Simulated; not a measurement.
**InSe: the structure under pressure**

The task, for InSe: follow the structure under pressure.

The COD entry's cell or inner coordinates are ideal or old and differ from later refinements, so a difference from it is no clean test against experiment.

Method: DFT PBE+D3(BJ), scalar-relativistic, plane waves, PAW.

**What was measured.**

From “High Broad‐Band Photoresponsivity of Mechanically Formed InSe–Graphene van der Waals Heterostructures”, 2015, pmc:4768130, for a bulk crystal of InSe: lattice constant a 4.002 Å; lattice constant c 24.961 Å.

The runs below are set against these values where they give the same quantity.

### Step 1. Starting point

Symmetry: R3m, No. 160, trigonal system. Conventional cell: a = 4.000 Å, b = 4.000 Å, c = 25.320 Å, α = 90.00°, β = 90.00°, γ = 120.00°. Around In (site symmetry 3m) lie 3 Se at 2.64 Å and 1 In at 2.82 Å. In (site symmetry 3m) has 3 Se at 2.63 Å and 1 In at 2.82 Å as nearest neighbours. Se (site symmetry 3m) has 3 In at 2.64 Å as nearest neighbours. Around Se (site symmetry 3m) lie 3 In at 2.63 Å.

As a file:

```cif
data_structure
_symmetry_space_group_name_H-M 'P 1'
_symmetry_Int_Tables_number 1
_cell_length_a 8.7503
_cell_length_b 8.7503
_cell_length_c 8.7503
_cell_angle_alpha 26.425
_cell_angle_beta 26.425
_cell_angle_gamma 26.425
_cell_volume 116.95
loop_
_atom_site_label
_atom_site_type_symbol
_atom_site_fract_x
_atom_site_fract_y
_atom_site_fract_z
_atom_site_occupancy
In1 In 0.00000 0.00000 0.00000 1
In2 In 0.11140 0.11140 0.11140 1
Se1 Se 0.61650 0.61650 0.61650 1
Se2 Se 0.82810 0.82810 0.82810 1
```

The structure rests on an entry of the Crystallography Open Database; cell or positions may have been set otherwise for this series.

### Step 2. Cell and atoms relaxed at 0 GPa

input.yaml

```yaml
crystal:
  lattice:
    - [2.0, 1.1547005384, 8.44]
    - [-2.0, 1.1547005384, 8.44]
    - [0.0, -2.3094010768, 8.44]
  atoms:
    - { symbol: In, position: [0.0, 0.0, 0.0] }
    - { symbol: In, position: [0.1114, 0.1114, 0.1114] }
    - { symbol: Se, position: [0.6165, 0.6165, 0.6165] }
    - { symbol: Se, position: [0.8281, 0.8281, 0.8281] }
scf:
  occupations: { method: gaussian, width: 0.02 }
output:
  forces: true
  stress: true
  eigenvalues: true
  write_density: true
  write_potential: true
  elf: true
  volumetric_format: npy
hamiltonian:
  xc: pbe
  dispersion: d3bj
basis:
  ecutwfc: 450
kpoints:
  mp_grid: { grid: [9, 9, 9] }
relax:
  f_tol: 0.004
  max_steps: 60
  cell: { stress_tol: 0.02, p_target: 0 }
```

Command:

```console
$ dft run input.yaml --threads 4 --pin off --max-ram 10240MiB --backend cpu --events-out ev --progress --plain --runs-dir out
```

What it wrote:

```text
Warning: RAYON_NUM_THREADS=4 ignored (pool sized by the plan → 4); use --threads N
basis.fft_grid_basis auto: the FFT boxes are laid along the combinations [[1, -1, 0], [0, 1, 0], [0, -1, 1]] of the cell's own vectors, 4.000, 8.750 and 4.000 Å long. The dense box has 30×64×30 points. Along the cell's own vectors, as sized, it would have 64×64×64, 4.55 times as many. Of the 6 symmetry operations that the crystal satisfies within crystal.symmetry.tolerance (time reversal apart; of a slab, those that keep its plane) the dense box along the cell's own vectors carries 6, and the one as laid loses 4 of those. basis.fft_grid_basis: typed keeps the cell's own vectors: state it where this run's energies or levels are differenced outside the engine with another run's, or held beside a run that keeps those vectors. Those combinations have planes normal to reciprocal vector 3, as the cell's own vectors have. Each planar average written beside output.write_density, output.write_potential has a row for each plane of the box: 30. The volumetric files lie along those combinations, not along the cell's own vectors: a cube or XSF file states them, and fields.json those of NumPy files.
Engine: dft, x86_64-unknown-linux-gnu
Pseudopotentials: kind: paw
Pseudopotential: In, paw, valence charge 13, recommended cutoff 420 eV (normal), In.paw
Pseudopotential: Se, paw, valence charge 16, recommended cutoff 420 eV (normal), Se.paw
Functional definition: PBE
  parameter kappa = 0.804
  parameter beta = 0.06672455060314922
  exchange = pbe_x(kappa = kappa, mu = beta*pi^2/3)
  correlation = pbe_c(beta = beta)
Crystal: 4 atoms, lattice volume = 116.948 Å³
Basis set: ecut = 450 eV, 2495 PW (Γ), FFT grids on a1−a2, a2, −a2+a3, exchange–correlation on 60×128×60 points (8 copies of the dense FFT grid, shifted against one another)
Bands: 35, of which v1, the nominal top of the filled ones, is band 29 counted from 1 (28 counted from 0)
Symmetry: 6 space group operations
Space group: R3m (ITA 160), of the structure as read, at distance tolerance 4.9e-5 Å
k-points: 85 of 729 (time reversal used)
Non-local potential: In, projectors of the file, l = 0: 2, l = 1: 2, l = 2: 2, l = 3: 2
Non-local potential: Se, projectors of the file, l = 0: 2, l = 1: 2, l = 2: 3, l = 3: 1
PAW form: soft (Blöchl's): semilocal exchange-correlation on the pseudo side does not see the compensation charge
PAW one-centre angular grid: In, 590 points (default); XC on 64 Gauss nodes
PAW one-centre angular grid: Se, 590 points (default); XC on 64 Gauss nodes
Initial density: superposition of atomic densities (neutral atoms: chi_scale 0, normalization atom), corrected by the library's trained network
Initial wavefunctions: pseudopotential atomic-orbital guess
Functional: x = pbe(κ = 0.804, μ = 0.2195149727645171), c = pbe(β = 0.06672455060314922)
SCF iter   1: F=—  HF=-22137.071807 eV  |F-HF|=—  |Δ(HF+E_count)|=         —  Δρ=1.72e-3  dr2=1.08e-2  ethr=1.77e-3  ⟨swp⟩=7.0  Hψ=12493  notcnv=0
preconditioner: auto → Resta (q_TF=auto, 2.427 Å⁻¹)  ε∞=3.3  [insulator: Δε(μ)=0.633 eV  Ē_g=13.995 eV  σ=0.020 eV  W_gap=1.00  n_scr=30 (ndim 8)  ℏωp=21.2 eV  f_vac=0.086  D(μ)=0.00/eV (n_scr^D=0)  ε∞_Penn≈3.3]
SCF iter   2: F=—  HF=-22137.067767 eV  |F-HF|=—  |Δ(HF+E_count)|=   4.04e-3  Δρ=7.97e-4  dr2=6.17e-4  ethr=1.85e-5  ⟨swp⟩=2.3  Hψ=5654  notcnv=0  defer=96
SCF iter   3: F=—  HF=-22137.067787 eV  |F-HF|=—  |Δ(HF+E_count)|=   1.99e-5  Δρ=3.87e-4  dr2=1.60e-4  ethr=1.06e-6  ⟨swp⟩=2.0  Hψ=4427  notcnv=0  defer=96
SCF iter   4: F=—  HF=-22137.067880 eV  |F-HF|=—  |Δ(HF+E_count)|=   9.35e-5  Δρ=1.12e-4  dr2=1.75e-5  ethr=2.76e-7  ⟨swp⟩=2.4  Hψ=3972  notcnv=0  defer=96
SCF iter   5: F=—  HF=-22137.067899 eV  |F-HF|=—  |Δ(HF+E_count)|=   1.82e-5  Δρ=2.68e-5  dr2=1.69e-6  ethr=3.01e-8  ⟨swp⟩=2.0  Hψ=5344  notcnv=0  defer=96
SCF iter   6: F=—  HF=-22137.067900 eV  |F-HF|=—  |Δ(HF+E_count)|=   1.17e-6  Δρ=8.81e-6  dr2=1.27e-7  ethr=2.91e-9  ⟨swp⟩=2.0  Hψ=5344  notcnv=0  defer=96
SCF iter   7: F=-22137.067900 eV  HF=-22137.067900 eV  |F-HF|=6.61e-9  |Δ(HF+E_count)|=   1.99e-7  Δρ=2.13e-6  dr2=6.03e-9  ethr=1.72e-10  ⟨swp⟩=13.2  Hψ=19885  notcnv=0
SCF 1 converged in 7 iterations: F = -22137.067900 eV  dr2 = 6.03e-9
relax step   1: F+E_penalty+E_count = -22137.06789998 eV  Δ(F+E_penalty+E_count) = +0.000e0 eV  max|allowed force component| = 3.707e-1 eV/Å  Δτ_max = 0.0000 Å  P = +0.964 GPa  Ω = 116.948 Å³  (7 SCF iters, dr2 threshold 1.00e-7 eV, accepted)
Crystal: 4 atoms, lattice volume = 117.004 Å³
Basis set: ecut = 450 eV, 2501 PW (Γ), FFT grids on a1−a2, a2, −a2+a3, exchange–correlation on 60×128×60 points (8 copies of the dense FFT grid, shifted against one another)
Initial density: handed on by an earlier stage of this run
Initial wavefunctions: those handed on with the density
iter 1 solved again at ethr=5.37e-5 eV; its pass at ethr=3.10e-3 eV (dr2=3.12e-2 eV) is discarded
SCF iter   1: F=—  HF=-22137.068092 eV  |F-HF|=—  |Δ(HF+E_count)|=         —  Δρ=4.81e-3  dr2=3.28e-2  ethr=5.37e-5  ⟨swp⟩=2.1  Hψ=16789  notcnv=0
preconditioner: auto → Resta (q_TF=auto, 2.427 Å⁻¹)  ε∞=3.3  [insulator: Δε(μ)=0.618 eV  Ē_g=13.881 eV  σ=0.020 eV  W_gap=1.00  n_scr=30 (ndim 8)  ℏωp=21.2 eV  f_vac=0.070  D(μ)=0.00/eV (n_scr^D=0)  ε∞_Penn≈3.3]
SCF iter   2: F=—  HF=-22137.059627 eV  |F-HF|=—  |Δ(HF+E_count)|=   8.47e-3  Δρ=1.84e-3  dr2=3.24e-3  ethr=5.37e-5  ⟨swp⟩=4.0  Hψ=6026  notcnv=0
SCF iter   3: F=—  HF=-22137.058873 eV  |F-HF|=—  |Δ(HF+E_count)|=   7.53e-4  Δρ=7.38e-4  dr2=6.09e-4  ethr=5.58e-6  ⟨swp⟩=3.0  Hψ=5949  notcnv=0
SCF iter   4: F=—  HF=-22137.058893 eV  |F-HF|=—  |Δ(HF+E_count)|=   1.97e-5  Δρ=1.78e-4  dr2=5.67e-5  ethr=1.05e-6  ⟨swp⟩=2.0  Hψ=5689  notcnv=0
SCF iter   5: F=—  HF=-22137.058905 eV  |F-HF|=—  |Δ(HF+E_count)|=   1.25e-5  Δρ=6.18e-5  dr2=6.50e-6  ethr=9.77e-8  ⟨swp⟩=2.0  Hψ=5440  notcnv=0
SCF iter   6: F=—  HF=-22137.058907 eV  |F-HF|=—  |Δ(HF+E_count)|=   1.32e-6  Δρ=2.06e-5  dr2=7.91e-7  ethr=1.12e-8  ⟨swp⟩=2.0  Hψ=5440  notcnv=0
SCF iter   7: F=-22137.058908 eV  HF=-22137.058908 eV  |F-HF|=2.29e-8  |Δ(HF+E_count)|=   9.72e-7  Δρ=6.90e-6  dr2=5.00e-8  ethr=6.90e-10  ⟨swp⟩=10.5  Hψ=25147  notcnv=0
SCF 2 converged in 7 iterations: F = -22137.058908 eV  dr2 = 5.00e-8
relax step   2: F+E_penalty+E_count = -22137.05890774 eV  Δ(F+E_penalty+E_count) = +8.992e-3 eV  max|allowed force component| = 6.566e-1 eV/Å  Δτ_max = 0.0645 Å  P = -0.525 GPa  Ω = 117.004 Å³  energy of the carried Pulay correction = -8.292e-6 eV  (7 SCF iters, dr2 threshold 4.00e-7 eV, rejected (line search))
Crystal: 4 atoms, lattice volume = 117.649 Å³
Basis set: ecut = 450 eV, 2507 PW (Γ), FFT grids on a1−a2, a2, −a2+a3, exchange–correlation on 60×128×60 points (8 copies of the dense FFT grid, shifted against one another)
iter 1 solved again at ethr=3.20e-5 eV; its pass at ethr=3.10e-3 eV (dr2=1.86e-2 eV) is discarded
SCF iter   1: F=—  HF=-22137.088957 eV  |F-HF|=—  |Δ(HF+E_count)|=         —  Δρ=3.11e-3  dr2=1.82e-2  ethr=3.20e-5  ⟨swp⟩=2.1  Hψ=14223  notcnv=0
preconditioner: auto → Resta (q_TF=auto, 2.425 Å⁻¹)  ε∞=3.3  [insulator: Δε(μ)=0.604 eV  Ē_g=13.914 eV  σ=0.020 eV  W_gap=1.00  n_scr=30 (ndim 8)  ℏωp=21.1 eV  f_vac=0.081  D(μ)=0.00/eV (n_scr^D=0)  ε∞_Penn≈3.3]
SCF iter   2: F=—  HF=-22137.084577 eV  |F-HF|=—  |Δ(HF+E_count)|=   4.38e-3  Δρ=1.05e-3  dr2=1.09e-3  ethr=3.14e-5  ⟨swp⟩=3.2  Hψ=5291  notcnv=0
SCF iter   3: F=—  HF=-22137.084317 eV  |F-HF|=—  |Δ(HF+E_count)|=   2.60e-4  Δρ=4.52e-4  dr2=2.43e-4  ethr=1.87e-6  ⟨swp⟩=3.0  Hψ=5840  notcnv=0
SCF iter   4: F=—  HF=-22137.084308 eV  |F-HF|=—  |Δ(HF+E_count)|=   8.89e-6  Δρ=1.09e-4  dr2=2.29e-5  ethr=4.19e-7  ⟨swp⟩=2.0  Hψ=5417  notcnv=0
SCF iter   5: F=—  HF=-22137.084314 eV  |F-HF|=—  |Δ(HF+E_count)|=   6.26e-6  Δρ=4.07e-5  dr2=2.75e-6  ethr=3.94e-8  ⟨swp⟩=2.0  Hψ=5440  notcnv=0
SCF iter   6: F=—  HF=-22137.084315 eV  |F-HF|=—  |Δ(HF+E_count)|=   1.23e-6  Δρ=1.28e-5  dr2=2.83e-7  ethr=4.75e-9  ⟨swp⟩=2.0  Hψ=5440  notcnv=0
SCF iter   7: F=—  HF=-22137.084316 eV  |F-HF|=—  |Δ(HF+E_count)|=   3.53e-7  Δρ=4.74e-6  dr2=2.31e-8  ethr=4.88e-10  ⟨swp⟩=2.8  Hψ=5300  notcnv=0
SCF iter   8: F=—  HF=-22137.084316 eV  |F-HF|=—  |Δ(HF+E_count)|=   1.91e-8  Δρ=1.01e-6  dr2=1.45e-9  ethr=3.98e-11  ⟨swp⟩=2.0  Hψ=4730  notcnv=0
SCF iter   9: F=—  HF=-22137.084316 eV  |F-HF|=—  |Δ(HF+E_count)|=   3.03e-9  Δρ=2.90e-7  dr2=1.37e-10  ethr=2.50e-12  ⟨swp⟩=2.0  Hψ=5440  notcnv=0
SCF iter  10: F=—  HF=-22137.084316 eV  |F-HF|=—  |Δ(HF+E_count)|=  2.00e-10  Δρ=1.39e-7  dr2=4.25e-11  ethr=1.00e-12  ⟨swp⟩=3.0  Hψ=5445  notcnv=0
SCF iter  11: F=-22137.084316 eV  HF=-22137.084316 eV  |F-HF|=3.64e-12  |Δ(HF+E_count)|=  3.64e-12  Δρ=4.33e-8  dr2=2.95e-12  ethr=1.00e-12  ⟨swp⟩=5.0  Hψ=14173  notcnv=0
the search or the solves at the SCF's close seem to have found levels that the self-consistency loop had missed (the run counts 1). By its estimate they hold under 1e-12 electrons; where the run keeps them, the occupations were computed again with them
SCF 3 converged in 11 iterations: F = -22137.084316 eV  dr2 = 2.95e-12
relax step   3: F+E_penalty+E_count = -22137.08431576 eV  Δ(F+E_penalty+E_count) = -1.642e-2 eV  max|allowed force component| = 3.453e-3 eV/Å  Δτ_max = 0.0314 Å  P = -0.015 GPa  Ω = 117.649 Å³  energy of the carried Pulay correction = -1.032e-4 eV  (11 SCF iters, accepted)
[... 10 lines left out ...]
relax step   4: F+E_penalty+E_count = -22137.08519288 eV  Δ(F+E_penalty+E_count) = -8.771e-4 eV  max|allowed force component| = 1.440e-2 eV/Å  Δτ_max = 0.0142 Å  P = -0.016 GPa  Ω = 117.183 Å³  energy of the carried Pulay correction = -3.461e-5 eV  (6 SCF iters, dr2 threshold 1.28e-7 eV, accepted)
[... 10 lines left out ...]
relax step   5: F+E_penalty+E_count = -22137.08530567 eV  Δ(F+E_penalty+E_count) = -1.128e-4 eV  max|allowed force component| = 4.483e-3 eV/Å  Δτ_max = 0.0018 Å  P = +0.001 GPa  Ω = 117.233 Å³  energy of the carried Pulay correction = -4.210e-5 eV  (5 SCF iters, dr2 threshold 3.19e-8 eV, accepted)
[... 10 lines left out ...]
relax step   6: F+E_penalty+E_count = -22137.08532361 eV  Δ(F+E_penalty+E_count) = -1.794e-5 eV  max|allowed force component| = 1.394e-4 eV/Å  Δτ_max = 0.0015 Å  P = -0.001 GPa  Ω = 117.182 Å³  energy of the carried Pulay correction = -3.446e-5 eV  (6 SCF iters, dr2 threshold 1.69e-9 eV, accepted)
Basis set: ecut = 450 eV, 2501 PW (Γ), FFT grids on a1−a2, a2, −a2+a3, exchange–correlation on 60×120×60 points (8 copies of the dense FFT grid, shifted against one another)
Initial wavefunctions: pseudopotential atomic-orbital guess (no wavefunctions were taken with the density)
iter 1 solved again at ethr=3.62e-7 eV; its pass at ethr=3.10e-3 eV (dr2=2.10e-4 eV) is discarded
SCF iter   1: F=—  HF=-22137.084161 eV  |F-HF|=—  |Δ(HF+E_count)|=         —  Δρ=1.83e-4  dr2=8.66e-7  ethr=3.62e-7  ⟨swp⟩=3.0  Hψ=18566  notcnv=0
preconditioner: auto → Resta (q_TF=auto, 2.427 Å⁻¹)  ε∞=3.3  [insulator: Δε(μ)=0.531 eV  Ē_g=13.916 eV  σ=0.020 eV  W_gap=1.00  n_scr=30 (ndim 8)  ℏωp=21.1 eV  f_vac=0.078  D(μ)=0.00/eV (n_scr^D=0)  ε∞_Penn≈3.3]
SCF iter   2: F=—  HF=-22137.085071 eV  |F-HF|=—  |Δ(HF+E_count)|=   9.10e-4  Δρ=9.24e-5  dr2=2.07e-7  ethr=1.49e-9  ⟨swp⟩=2.1  Hψ=4758  notcnv=0
SCF iter   3: F=—  HF=-22137.085379 eV  |F-HF|=—  |Δ(HF+E_count)|=   3.08e-4  Δρ=5.13e-6  dr2=3.44e-9  ethr=3.57e-10  ⟨swp⟩=2.0  Hψ=3735  notcnv=0
SCF iter   4: F=—  HF=-22137.085380 eV  |F-HF|=—  |Δ(HF+E_count)|=   8.79e-7  Δρ=6.85e-7  dr2=9.04e-10  ethr=5.93e-12  ⟨swp⟩=2.0  Hψ=5440  notcnv=0
SCF iter   5: F=—  HF=-22137.085380 eV  |F-HF|=—  |Δ(HF+E_count)|=   7.51e-9  Δρ=2.78e-7  dr2=1.27e-10  ethr=1.56e-12  ⟨swp⟩=2.8  Hψ=5407  notcnv=0
SCF iter   6: F=—  HF=-22137.085380 eV  |F-HF|=—  |Δ(HF+E_count)|=  7.68e-10  Δρ=1.11e-7  dr2=3.32e-11  ethr=1.00e-12  ⟨swp⟩=2.0  Hψ=3325  notcnv=0
SCF iter   7: F=-22137.085380 eV  HF=-22137.085380 eV  |F-HF|=1.09e-11  |Δ(HF+E_count)|=  5.46e-11  Δρ=4.25e-8  dr2=4.30e-12  ethr=1.00e-12  ⟨swp⟩=4.9  Hψ=12189  notcnv=0
SCF 7 converged in 7 iterations: F = -22137.085380 eV  dr2 = 4.30e-12
relax step   7: F+E_penalty+E_count = -22137.08537972 eV  Δ(F+E_penalty+E_count) = -5.611e-5 eV  max|allowed force component| = 1.794e-4 eV/Å  Δτ_max = 0.0000 Å  P = -0.001 GPa  Ω = 117.182 Å³  stress off target by 2.93e-3 GPa  SCF on the basis re-selected at this cell (its energy is not comparable with the rows above)  (7 SCF iters)
basis re-selected at this cell: Δ(F+E_penalty+E_count) = -5.611e-5 eV, ΔP = -0.000 GPa vs the last step (what re-selecting the basis moved, of the pressure what is left beyond the Pulay correction that the steps carried, after the strain that the cell walked since its last selection, with what the two solves' SCF thresholds leave and, on support functions, any second-order correction that the steps lacked; it is no measure of the basis error at this ecutwfc). The dense FFT grid was sized anew with the basis: this SCF ran on 30×60×30 points, the steps before it on 30×64×30, so part of this shift can come from that change (see relax.cell in the input reference). This SCF's stress stands 2.93e-3 GPa from its target on what of the cell is left free (relax.cell.stress_tol is 2.00e-2 GPa) and its largest allowed force component is 1.79e-4 eV/Å (relax.f_tol is 4.00e-3 eV/Å): within both
SCF converged after 7 iterations
Free energy (F): -22137.085380 eV
Harris-Foulkes:  -22137.085380 eV  (|F-HF|=1.09e-11)
Internal energy: -22137.085380 eV  (E = F + TS)
E sigma→0 (E₀):  -22137.085380 eV
Fermi energy:    7.476505 eV
--- Per-component energies (eV) ---
  E_band       = -912.702257
  E_kinetic    = 722.515541
  E_local      = -7874.583803  (includes V_loc(G=0)·N_el)
  E_nonlocal   = -457.138891
  E_hartree    = 3630.111701
  E_xc         = -638.676671
  E_vxc        = -394.423925  (∫ρ·V_xc dr)
  E_paw        = -12132.696614  (= ΣΔE_a)
  E_vpaw       = -169.293780  (= ΣTr[D̂ρ^β])
  E_aug_tail   = -0.000924  (compensation charges beyond the density's cutoff)
  E_ewald      = -5385.416650
  E_disp       = -1.199068  (pairwise vdW)
  E_smearing   = -0.000000  (= −TS)
  E_closure    = 0.000000  (closes the sum)
  Σ components = -22137.085380   (vs F -22137.085380, Δ=0.00e0)
--- Forces (eV/Å), atoms counted from 1 ---
  atom   1  In    -0.00000000     0.00000000    -0.00017933
  atom   2  In     0.00000000     0.00000000     0.00017172
  atom   3  Se    -0.00000000    -0.00000000    -0.00008380
  atom   4  Se    -0.00000000    -0.00000000     0.00009152
  max |Σ_I F_I| component: 1.07e-7 eV/Å
--- Stress (GPa, compression-positive) ---
        0.000205       0.000000       0.000000
        0.000000       0.000205      -0.000000
        0.000000      -0.000000      -0.002930
  P = ⅓ Tr σ = -0.0008 GPa (-0.008 kbar)
--- Band table (eV; the first three rows and the last of 85) ---
  k-point 0: bands = ["-40.1878", "-40.1878", "-40.1828", "-40.1828", "-40.1601", "-40.1601", "-40.1568", "-40.1568", "-40.1499", "-40.1471", "-7.5335", "-7.3460", "-7.3460", "-7.2618", "-7.2618", "-7.2548", "-7.2548", "-7.0793", "-7.0793", "-7.0500", "-6.2243", "-5.7626", "0.9503", "3.9023", "5.7131", "5.9246", "5.9246", "6.0658", "6.0658", "9.0013", "9.3223", "11.5518", "11.5518", "12.4058", "12.6898"]
  k-point 1: bands = ["-40.1878", "-40.1877", "-40.1828", "-40.1828", "-40.1601", "-40.1601", "-40.1568", "-40.1568", "-40.1499", "-40.1471", "-7.5332", "-7.3898", "-7.3444", "-7.3053", "-7.2581", "-7.2535", "-7.2487", "-7.1054", "-7.0803", "-7.0117", "-6.0930", "-5.6559", "1.0401", "3.6523", "5.0967", "5.6823", "5.7693", "5.9432", "6.1535", "9.2278", "9.8987", "10.9454", "11.6644", "12.1564", "12.6917"]
  k-point 2: bands = ["-40.1877", "-40.1877", "-40.1828", "-40.1827", "-40.1602", "-40.1601", "-40.1568", "-40.1568", "-40.1499", "-40.1471", "-7.5482", "-7.4600", "-7.3970", "-7.3425", "-7.2661", "-7.2327", "-7.2309", "-7.1243", "-7.0828", "-6.9690", "-5.7646", "-5.3848", "1.2316", "2.9978", "4.0326", "5.3973", "5.4382", "5.6384", "6.2715", "9.3198", "9.5466", "11.2479", "11.4957", "11.8604", "13.4700"]
  k-point 84: bands = ["-40.1878", "-40.1877", "-40.1828", "-40.1828", "-40.1601", "-40.1601", "-40.1568", "-40.1568", "-40.1499", "-40.1471", "-7.5331", "-7.3834", "-7.3447", "-7.3127", "-7.2581", "-7.2534", "-7.2488", "-7.1097", "-7.0802", "-7.0122", "-5.9734", "-5.7878", "1.3534", "3.0188", "5.2310", "5.3587", "5.6967", "6.0264", "7.2108", "8.4008", "9.8969", "11.0078", "11.5593", "12.2973", "13.1104"]
--- Relaxed structure (6 steps of the walk, 5 accepted, 1 SCFs on fresh bases) ---
  F+E_penalty+E_count = -22137.08537972 eV   max|allowed force component| = 1.794e-4 eV/Å   (the final SCF, on the basis selected at the relaxed cell)
  cell:  # Å, volume = 117.1816 Å³
    - [2.018556328981898, 1.1654140399121227, 8.302081783467221]
    - [-2.018556328981898, 1.1654140399121227, 8.302081783467221]
    - [-3.0316995347940376e-35, -2.3308280798242436, 8.302081783467221]
  atoms:
    - { symbol: In, position: [-0.0003909954308565272, -0.0003909954308565272, -0.00039099543085652764] }
    - { symbol: In, position: [0.11176410589933469, 0.11176410589933469, 0.11176410589933468] }
    - { symbol: Se, position: [0.6147232637806951, 0.6147232637806951, 0.6147232637806951] }
    - { symbol: Se, position: [0.8299036257508267, 0.8299036257508267, 0.8299036257508268] }
```

Run time: 47 s. Hardware: 4 threads of Intel Xeon Platinum 8488C (Sapphire Rapids), shared host; peak memory 0.71 GiB.

Step by step:

| step | E - E(step 1) (eV/cell) | largest force component (eV/Å) | pressure (GPa) | volume (Å³) |
| --- | --- | --- | --- | --- |
| 1 | 0.0000 | 0.3707 | 0.96 | 116.95 |
| 2 | 0.0090 | 0.6566 | -0.53 | 117.00 |
| 3 | -0.0164 | 0.0035 | -0.01 | 117.65 |
| 4 | -0.0173 | 0.0144 | -0.02 | 117.18 |
| 5 | -0.0174 | 0.0045 | 0.00 | 117.23 |
| 6 | -0.0174 | 0.0001 | 0.00 | 117.18 |
| 7 | -0.0175 | 0.0002 | 0.00 | 117.18 |

Step 1 is the start. Step 7 repeats the geometry before it on a plane-wave basis chosen anew for that cell, so its energy need not be comparable with the rows above. Step 2 was tried and not accepted.

Lengths and angles in the start's conventional setting:

«Before» is this run's own start.

|  | before | after | change |
| --- | --- | --- | --- |
| a (Å) | 4.000 | 4.037 | +0.9 % |
| b (Å) | 4.000 | 4.037 | +0.9 % |
| c (Å) | 25.320 | 24.906 | -1.6 % |
| volume (Å³/atom) | 29.24 | 29.30 | +0.2 % |
| shortest distance (Å) | 2.634 | 2.660 | +1.0 % |
| space group (0.01 Å) | R3m | R3m | same |

Forces and stress were held to the start's 6 operations: a distortion of lower symmetry was not tested.

The maps below are laid out on this run's own conventional cell (a, b, c = 4.037, 4.037, 24.906 Å).

Density in a lattice plane of the grid's cell (edges 4.04 and 24.91 Å, at 0.333 of the third edge), which holds In and Se.

Ten even steps from ' ' (0.01 e/Å³) to '@' (34.37 e/Å³):
```
        @@  
            
            
            
            
            
            
            
            
            
        --  
            
        ..  
            
            
            
        ==  
            
            
            
```
Columns run along the first of these edges and rows up along the second, over one cell in 6 and 20 even steps from the bottom left corner. Atoms in the plane (fractional): In at (0.67, 0.33), In at (0.67, 0.45), Se at (0.67, 0.95), Se at (0.67, 0.16).

ELF in the same plane.

Ten even steps from ' ' (0.00) to '@' (0.87):
```
**..**%%..%%
..  ..##@@##
++%%++      
======..  ..
::::::      
::--::      
------..  ..
**%%**..  ..
            
**##**::..::
::==::::  ::
--  --==--==
::..::--  ::
++##++::::::
==##==      
--  --@@@@@@
**..**%%--%%
::::::--==--
--++--      
::::::++**++
```
Columns run along the first of these edges and rows up along the second, over one cell in 6 and 20 even steps from the bottom left corner. Atoms in the plane (fractional): In at (0.67, 0.33), In at (0.67, 0.45), Se at (0.67, 0.95), Se at (0.67, 0.16).

Both are smooth fields of the valence electrons: close to the nuclei they are not physical.

Outside the cores ELF peaks at 0.87 beside Se, off the lines to its neighbours, 0.9 Å from Se; 0.81 on the Se–In line, 0.9 Å from Se; 0.81 in the shell around Se, 0.8 Å from Se.

(Continued in part 2 of 4.)
